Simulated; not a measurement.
# TaB2Mo (Amm2): reference runs

Aim: a first look at TaB2Mo with PBEsol, on the cell as given and on a disturbed one.

Program: an electronic-structure code. These are calculated values, not measurements. Logs are shortened: lines on timing, memory, paths and dates and some standing lists are left out, and cuts for length are marked.

## Step 1: Starting point

Symmetry: Amm2, No. 38, orthorhombic system. The conventional cell has a = 3.122 Å, b = 3.223 Å, c = 8.569 Å, α = 90.00°, β = 90.00°, γ = 90.00°. Around Ta (site symmetry mm2) lie 7 B at 2.37 to 2.52 Å. Mo (site symmetry mm2) is surrounded by 7 B at 2.36 to 2.55 Å. B (site symmetry mm2) is surrounded by 2 B at 1.86 Å. Around B (site symmetry mm2) lie 2 B at 1.86 Å.

The cell comes from a database or a generator and needn't be the stable form of this composition.

## Step 2: Single point, PBEsol

File input.yaml:

```yaml
crystal:
  lattice:
    - [3.12204691, 0.0, 0.0]
    - [0.0, 1.61160444, 4.28445378]
    - [0.0, -1.61160444, 4.28445378]
  atoms:
    - { symbol: Ta, position: [0.0, 0.14599676, 0.14599676] }
    - { symbol: Mo, position: [0.5, 0.85565314, 0.85565314] }
    - { symbol: B, position: [0.0, 0.43971801, 0.43971801] }
    - { symbol: B, position: [0.5, 0.55863209, 0.55863209] }
kpoints:
  mp_grid: { grid: [9, 9, 9] }
scf:
  occupations: { method: fermi_dirac, width: 0.05 }
hamiltonian:
  xc: pbesol
  pseudopotentials: { kind: all_electron, lapw: { basis_error: 0.001 } }
output:
  forces: true
  stress: true
  eigenvalues: true
  populations: true
```

Potentials or basis: all-electron LAPW, scalar-relativistic.

On the command line:

```sh
$ dft run input.yaml --threads 2 --pin off --max-ram 8192MiB --backend cpu --events-out ev --progress --plain --runs-dir out
```

Standard output:

```text
Warning: RAYON_NUM_THREADS=2 ignored (pool sized by the plan → 2); use --threads N
Ta: projections on atomic orbitals take those of the free atom 1s2 2s2 2p6 3s2 3p6 3d10 4s2 4p6 4d10 4f14 5s2 5p6 5d3 6s2, of charge +0.00 (hamiltonian.pseudopotentials.projection_atoms)
Mo: projections on atomic orbitals take those of the free atom 1s2 2s2 2p6 3s2 3p6 3d10 4s2 4p6 4d5 5s1, of charge +0.00 (hamiltonian.pseudopotentials.projection_atoms)
B: projections on atomic orbitals take those of the free atom 1s2 2s2 2p1, of charge +0.00 (hamiltonian.pseudopotentials.projection_atoms)
LAPW: plane waves up to 8.437 Å⁻¹, error target 1.0e-3 eV per atom; small_component_spin mean_spin; B in spheres of 0.932 Å, 5 of its electrons in bands, Dirac shells []; Mo in spheres of 1.414 Å, 30 of its electrons in bands, Dirac shells []; Ta in spheres of 1.414 Å, 43 of its electrons in bands, Dirac shells [] (how accurate: hamiltonian.pseudopotentials.lapw.basis_error, Limitations)
Engine: dft, x86_64-unknown-linux-gnu
Pseudopotentials: kind: all_electron
Pseudopotential: Ta, LAPW, valence charge 43, lapw/all_electron/scalar/gaussian/Ta, Koelling and Harmon's equation, gaussian nucleus
Pseudopotential: Mo, LAPW, valence charge 30, lapw/all_electron/scalar/gaussian/Mo, Koelling and Harmon's equation, gaussian nucleus
Pseudopotential: B, LAPW, valence charge 5, lapw/all_electron/scalar/gaussian/B, Koelling and Harmon's equation, gaussian nucleus
Functional definition: PBEsol
  exchange = pbesol_x
  correlation = pbesol_c
Crystal: 4 atoms, lattice volume = 43.114 Å³
Basis set: ecut = 271.225068135488 eV, 439 PW (Γ), FFT grids on a1, a2−a3, a3, exchange–correlation at level 2
Bands: 50, of which v1, the nominal top of the filled ones, is band 42 counted from 1 (41 counted from 0)
Symmetry: 4 space group operations
Space group: Amm2 (ITA 38), of the structure as read, at distance tolerance 3.5e-5 Å
k-points: 125 of 729 (time reversal used)
Non-local potential: Ta, projectors of the file, none
Non-local potential: Mo, projectors of the file, none
Non-local potential: B, projectors of the file, none
Initial density: superposition of atomic densities (chi_scale 0.1, normalization cell, long waves kept (reshape's long-wave potential 0.00 eV rms))
Initial wavefunctions: plane waves of lowest kinetic energy (no species holds an atomic orbital)
Functional: x = pbesol(κ = 0.804, μ = 0.12345679012345678), c = pbesol(β = 0.046)
iter 1 solved again at ethr=1.02e-2 eV; its pass at ethr=1.00e-1 eV (dr2=8.48e0 eV) is discarded
SCF iter   1: F=—  HF=-535915.048987 eV  |F-HF|=—  |Δ(HF+E_count)|=         —  Δρ=9.87e-2  dr2=8.48e0  ethr=1.02e-2  ⟨swp⟩=2.0  Hψ=38500  notcnv=0
preconditioner: auto → Kerker (q_TF=auto, 3.043 Å⁻¹)  [metal: Δε(μ)=0.027 eV  Ē_g=21.792 eV  σ=0.050 eV  W_gap=0.13  n_scr=26 (ndim 8)  ℏωp=37.1 eV  f_vac=0.000  D(μ)=1.18/eV (n_scr^D=8)]
SCF iter   2: F=—  HF=-535912.127368 eV  |F-HF|=—  |Δ(HF+E_count)|=    2.92e0  Δρ=3.93e-2  dr2=1.45e0  ethr=1.02e-2  ⟨swp⟩=3.0  Hψ=17483  notcnv=0
SCF iter   3: F=—  HF=-535911.634203 eV  |F-HF|=—  |Δ(HF+E_count)|=   4.93e-1  Δρ=2.65e-2  dr2=6.50e-1  ethr=1.75e-3  ⟨swp⟩=2.0  Hψ=18392  notcnv=0
SCF iter   4: F=—  HF=-535911.512534 eV  |F-HF|=—  |Δ(HF+E_count)|=         —  Δρ=1.38e-2  dr2=1.72e-1  ethr=7.83e-4  ⟨swp⟩=2.0  Hψ=17862  notcnv=0
the basis was enlarged: its passes take 780.9 KiB over the memory plan, 2 of 2 planned eigensolver slots
SCF iter   5: F=—  HF=-535911.495624 eV  |F-HF|=—  |Δ(HF+E_count)|=   1.69e-2  Δρ=4.77e-3  dr2=2.12e-2  ethr=2.07e-4  ⟨swp⟩=2.4  Hψ=19114  notcnv=0
SCF iter   6: F=—  HF=-535911.479048 eV  |F-HF|=—  |Δ(HF+E_count)|=   1.66e-2  Δρ=2.22e-3  dr2=3.68e-3  ethr=2.55e-5  ⟨swp⟩=2.2  Hψ=18148  notcnv=0
iter 7 solved again at ethr=2.94e-7 eV; its pass at ethr=4.44e-6 eV (dr2=2.44e-4 eV) is discarded
SCF iter   7: F=—  HF=-535911.478608 eV  |F-HF|=—  |Δ(HF+E_count)|=   4.40e-4  Δρ=7.27e-4  dr2=2.44e-4  ethr=2.94e-7  ⟨swp⟩=2.0  Hψ=30871  notcnv=0
SCF iter   8: F=—  HF=-535911.478589 eV  |F-HF|=—  |Δ(HF+E_count)|=   1.83e-5  Δρ=2.56e-4  dr2=2.60e-5  ethr=2.94e-7  ⟨swp⟩=2.0  Hψ=18123  notcnv=0
SCF iter   9: F=—  HF=-535911.478587 eV  |F-HF|=—  |Δ(HF+E_count)|=   2.83e-6  Δρ=6.58e-5  dr2=3.66e-6  ethr=3.13e-8  ⟨swp⟩=2.0  Hψ=18123  notcnv=0
SCF iter  10: F=—  HF=-535911.478585 eV  |F-HF|=—  |Δ(HF+E_count)|=   1.34e-6  Δρ=1.80e-5  dr2=2.00e-7  ethr=4.41e-9  ⟨swp⟩=2.0  Hψ=18123  notcnv=0
SCF iter  11: F=—  HF=-535911.478585 eV  |F-HF|=—  |Δ(HF+E_count)|=   1.72e-8  Δρ=1.08e-5  dr2=7.97e-8  ethr=2.41e-10  ⟨swp⟩=2.0  Hψ=18123  notcnv=0
SCF iter  12: F=-535911.478585 eV  HF=-535911.478585 eV  |F-HF|=1.16e-8  |Δ(HF+E_count)|=   4.24e-8  Δρ=4.77e-6  dr2=1.47e-8  ethr=9.61e-11  ⟨swp⟩=2.0  Hψ=18123  notcnv=0
SCF 1 converged in 12 iterations: F = -535911.478585 eV  dr2 = 1.47e-8
SCF converged after 12 iterations
Free energy (F): -535911.478585 eV
Harris-Foulkes:  -535911.478585 eV  (|F-HF|=1.16e-8)
Internal energy: -535911.466180 eV  (E = F + TS)
E sigma→0 (E₀):  -535911.472383 eV
Entropy (-TS):   -0.012405 eV (-3.101 meV/atom)
Fermi energy:    23.083571 eV
--- Per-component energies (eV) ---
  E_band       = -8782.342575
  E_kinetic    = 589198.562125
  E_xc         = -12026.116000
  E_electrostatic = -1113083.912305  (all electrons and nuclei)
  E_smearing   = -0.012405  (= −TS)
  E_closure    = 0.000000  (closes the sum)
  E_atoms      = -535872.172662  (free atoms, spherical and without spin; not in F)
  Σ components = -535911.478585   (vs F -535911.478585, Δ=0.00e0)
  Basis errors (estimates in eV, not in F): energy 2.7e-4 per atom: plane waves 2.4e-4 (1.2e-4 summed), levels above the bands 2.6e-57, relativity 2.0e-8, radial functions 3.6e-5, core shells 5.5e-8; eigenvalues (radial functions only) 3.0e-6; not estimated: angular momenta, meshes, grids; target (lapw.basis_error) 1.0e-3; muffin-tin radii B 0.932 Å, Mo 1.414 Å, Ta 1.414 Å
--- Forces (eV/Å), atoms counted from 1 ---
  atom   1  Ta     0.00000000     0.00000000     0.01649853
  atom   2  Mo     0.00000000     0.00000000    -0.00056653
  atom   3  B      0.00000000     0.00000000    -0.01634290
  atom   4  B      0.00000000     0.00000000     0.00038803
  max |Σ_I F_I| component: 2.29e-5 eV/Å
--- Stress (GPa, compression-positive) ---
       -4.738781       0.000000       0.000000
        0.000000      -4.405703       0.000000
        0.000000       0.000000      -4.509117
  P = ⅓ Tr σ = -4.5512 GPa (-45.512 kbar)
--- Band table (eV; the first three rows and the last of 125) ---
  k-point 0: bands = ["-371.7911", "-371.7857", "-371.7842", "-352.7175", "-352.7139", "-352.7022", "-194.8944", "-194.8831", "-194.8730", "-194.8604", "-194.8589", "-193.5730", "-193.5660", "-193.5610", "-193.5582", "-193.5547", "-149.7631", "-149.5914", "-44.8402", "-38.1516", "-12.4949", "-12.2625", "-12.1990", "-11.3217", "-11.3126", "-11.1882", "3.3437", "3.3538", "3.3585", "3.3590", "3.3628", "3.3698", "3.3720", "10.2168", "15.2077", "18.4999", "19.1191", "19.1502", "19.3635", "21.2502", "22.4914", "22.9561", "23.2182", "24.7946", "25.5175", "26.0527", "27.5942", "27.8959", "30.7104", "30.7692"]
  k-point 1: bands = ["-371.7911", "-371.7857", "-371.7842", "-352.7175", "-352.7139", "-352.7022", "-194.8944", "-194.8831", "-194.8730", "-194.8604", "-194.8589", "-193.5730", "-193.5660", "-193.5610", "-193.5582", "-193.5547", "-149.7631", "-149.5914", "-44.8388", "-38.1497", "-12.4865", "-12.2955", "-12.1915", "-11.3708", "-11.2989", "-11.1898", "3.3447", "3.3545", "3.3577", "3.3600", "3.3607", "3.3699", "3.3719", "10.4340", "15.3687", "17.7282", "18.6925", "19.3678", "20.3484", "21.4741", "22.1017", "22.3438", "23.0693", "24.5371", "26.1570", "26.6933", "26.9684", "28.4939", "30.2930", "30.4810"]
  k-point 2: bands = ["-371.7911", "-371.7857", "-371.7842", "-352.7175", "-352.7139", "-352.7022", "-194.8944", "-194.8831", "-194.8730", "-194.8604", "-194.8589", "-193.5730", "-193.5660", "-193.5610", "-193.5582", "-193.5547", "-149.7631", "-149.5914", "-44.8352", "-38.1451", "-12.4734", "-12.3717", "-12.1723", "-11.4517", "-11.3048", "-11.1938", "3.3464", "3.3548", "3.3562", "3.3574", "3.3620", "3.3696", "3.3731", "11.0068", "15.6869", "16.8018", "18.9546", "19.1550", "20.6497", "21.4453", "21.7915", "22.5060", "22.7468", "23.8667", "26.2015", "26.8916", "27.7344", "28.7280", "29.6235", "30.5878"]
  k-point 124: bands = ["-371.7911", "-371.7857", "-371.7842", "-352.7175", "-352.7139", "-352.7022", "-194.8944", "-194.8831", "-194.8730", "-194.8604", "-194.8589", "-193.5730", "-193.5660", "-193.5610", "-193.5582", "-193.5547", "-149.7631", "-149.5914", "-44.8215", "-38.1273", "-12.5855", "-12.4688", "-12.2463", "-11.4160", "-11.3556", "-11.2913", "3.3467", "3.3480", "3.3533", "3.3581", "3.3659", "3.3680", "3.3771", "13.2265", "14.1867", "17.4111", "18.1365", "19.8351", "19.8549", "21.1333", "21.2298", "21.4558", "22.6177", "24.5414", "25.0869", "25.4064", "27.3325", "30.7754", "31.7134", "33.2048"]
--- Löwdin populations: 4 sites ---
  site symbol       q [e]
     0     Ta     72.3886
     1     Mo     41.5809
     2      B      5.4530
     3      B      5.4827
  spilling = 0.000759 (of n_electrons = 125.000000)
```

Wall time 2.1 min (2 threads of Intel Xeon Platinum 8259CL at 2.50GHz (Skylake/Cascade Lake), shared host); peak memory 0.88 GiB.

What came out:

| Property | Result |
| --- | --- |
| Free energy | -535911.4786 eV |
| Pressure | -4.6 GPa |
| Largest force | 0.016 eV/Å |
| Band gap on the k mesh | none (metal or under the smearing width) |
| Loewdin charges | Ta +0.61; Mo +0.42; B -0.45, -0.48 e |

Forces on the atoms (eV/Å):
```
Ta   0.000  0.000  0.016
Mo   0.000  0.000 -0.001
B    0.000  0.000 -0.016
B    0.000  0.000  0.000
```

The run has no spin-orbit coupling, so splittings on Ta are missing.

## Step 3: Single point, PBEsol (atoms moved at random, drawn with an rms of 0.05 Å)

File input.yaml:

```yaml
crystal:
  lattice:
    - [3.12204691, 0.0, 0.0]
    - [0.0, 1.61160444, 4.28445378]
    - [0.0, -1.61160444, 4.28445378]
  atoms:
    - { symbol: Ta, position: [-0.020716, 0.128164, 0.16027] }
    - { symbol: Mo, position: [0.49946, 0.866589, 0.849815] }
    - { symbol: B, position: [0.008634, 0.451535, 0.423428] }
    - { symbol: B, position: [0.498624, 0.563606, 0.559632] }
kpoints:
  mp_grid: { grid: [9, 9, 9] }
scf:
  occupations: { method: fermi_dirac, width: 0.05 }
hamiltonian:
  xc: pbesol
  pseudopotentials: { kind: all_electron, lapw: { basis_error: 0.001 } }
output:
  forces: true
  stress: true
  eigenvalues: true
  populations: true
```

Potentials or basis: all-electron LAPW, scalar-relativistic.

On the command line:

```sh
$ dft run input.yaml --threads 2 --pin off --max-ram 8192MiB --backend cpu --events-out ev --progress --plain --runs-dir out
```

Standard output:

```text
Warning: RAYON_NUM_THREADS=2 ignored (pool sized by the plan → 2); use --threads N
Ta: projections on atomic orbitals take those of the free atom 1s2 2s2 2p6 3s2 3p6 3d10 4s2 4p6 4d10 4f14 5s2 5p6 5d3 6s2, of charge +0.00 (hamiltonian.pseudopotentials.projection_atoms)
Mo: projections on atomic orbitals take those of the free atom 1s2 2s2 2p6 3s2 3p6 3d10 4s2 4p6 4d5 5s1, of charge +0.00 (hamiltonian.pseudopotentials.projection_atoms)
B: projections on atomic orbitals take those of the free atom 1s2 2s2 2p1, of charge +0.00 (hamiltonian.pseudopotentials.projection_atoms)
LAPW: plane waves up to 8.731 Å⁻¹, error target 1.0e-3 eV per atom; small_component_spin mean_spin; B in spheres of 0.896 Å, 5 of its electrons in bands, Dirac shells []; Mo in spheres of 1.377 Å, 30 of its electrons in bands, Dirac shells []; Ta in spheres of 1.377 Å, 43 of its electrons in bands, Dirac shells [] (how accurate: hamiltonian.pseudopotentials.lapw.basis_error, Limitations)
[... 68 lines left out ...]
  k-point 2: bands = ["-371.7778", "-371.7700", "-371.7652", "-352.7278", "-352.7218", "-352.7086", "-194.9045", "-194.8894", "-194.8821", "-194.8677", "-194.8673", "-193.5569", "-193.5526", "-193.5460", "-193.5401", "-193.5368", "-149.7742", "-149.5755", "-44.8230", "-38.1568", "-12.4811", "-12.3761", "-12.1898", "-11.4509", "-11.2997", "-11.1929", "3.3613", "3.3662", "3.3712", "3.3763", "3.3779", "3.3817", "3.3912", "11.0443", "15.6132", "16.8203", "18.9729", "19.2632", "20.7012", "21.4343", "21.9497", "22.4587", "22.5607", "23.6882", "26.1803", "26.8444", "27.7764", "28.7599", "29.5838", "30.6437"]
  k-point 364: bands = ["-371.7778", "-371.7700", "-371.7652", "-352.7278", "-352.7218", "-352.7086", "-194.9045", "-194.8894", "-194.8821", "-194.8677", "-194.8673", "-193.5569", "-193.5526", "-193.5460", "-193.5401", "-193.5368", "-149.7741", "-149.5756", "-44.8107", "-38.1410", "-12.4996", "-12.3429", "-12.2222", "-11.5847", "-11.4259", "-11.2858", "3.3596", "3.3614", "3.3689", "3.3752", "3.3825", "3.3839", "3.3951", "12.9559", "14.1700", "17.6899", "18.5196", "18.6882", "19.1059", "19.9912", "20.3741", "24.6508", "24.9091", "25.6635", "26.1413", "26.8426", "27.3814", "28.9984", "29.9425", "30.5152"]
--- Löwdin populations: 4 sites ---
  site symbol       q [e]
     0     Ta     72.3886
     1     Mo     41.5765
     2      B      5.4544
     3      B      5.4862
  spilling = 0.000754 (of n_electrons = 125.000000)
```

populations.tsv:

```text
# site	symbol	l	j	q
# orbitals = lowdin
# n_electrons = 125.000000
# spilling = 0.000754
# projection_atom_Ta: 1s2 2s2 2p6 3s2 3p6 3d10 4s2 4p6 4d10 4f14 5s2 5p6 5d3 6s2
# projection_atom_Mo: 1s2 2s2 2p6 3s2 3p6 3d10 4s2 4p6 4d5 5s1
# projection_atom_B: 1s2 2s2 2p1
0	Ta	0_1S	-	1.999999
0	Ta	0_2S	-	1.999966
0	Ta	0_3S	-	1.999579
0	Ta	0_4S	-	1.995661
0	Ta	0_5S	-	1.933587
0	Ta	0_6S	-	0.485657
0	Ta	1_2P	-	6.000000
0	Ta	1_3P	-	5.999997
0	Ta	1_4P	-	5.999872
0	Ta	1_5P	-	5.982826
0	Ta	2_3D	-	9.999999
0	Ta	2_4D	-	9.999916
0	Ta	2_5D	-	3.994009
0	Ta	3_4F	-	13.997570
1	Mo	0_1S	-	1.999994
1	Mo	0_2S	-	1.999760
1	Mo	0_3S	-	1.995797
1	Mo	0_4S	-	1.926948
1	Mo	0_5S	-	0.458864
1	Mo	1_2P	-	5.999999
1	Mo	1_3P	-	5.999900
1	Mo	1_4P	-	5.984320
1	Mo	2_3D	-	9.999954
1	Mo	2_4D	-	5.210993
2	B	0_1S	-	1.990002
2	B	0_2S	-	0.849716
2	B	1_2P	-	2.614708
3	B	0_1S	-	1.989767
3	B	0_2S	-	0.848065
3	B	1_2P	-	2.648330
```

Run time: 4.1 min. Hardware: 2 threads of Intel Xeon Platinum 8259CL at 2.50GHz (Skylake/Cascade Lake), shared host; peak memory 1.9 GiB.

Results:

```
Free energy            : -535911.3721 eV
Pressure               : -3.3 GPa
Largest force          : 1.785 eV/Å
Band gap on the k mesh : none (metal or under the smearing width)
Loewdin charges        : Ta +0.61; Mo +0.42; B -0.45, -0.49 e
```

Forces on the atoms (eV/Å):
```
Ta   0.961  1.387  0.583
Mo  -0.107 -0.290 -0.466
B   -0.427 -0.644  0.179
B   -0.427 -0.453 -0.296
```

The run has no spin-orbit coupling, so splittings on Ta are missing.
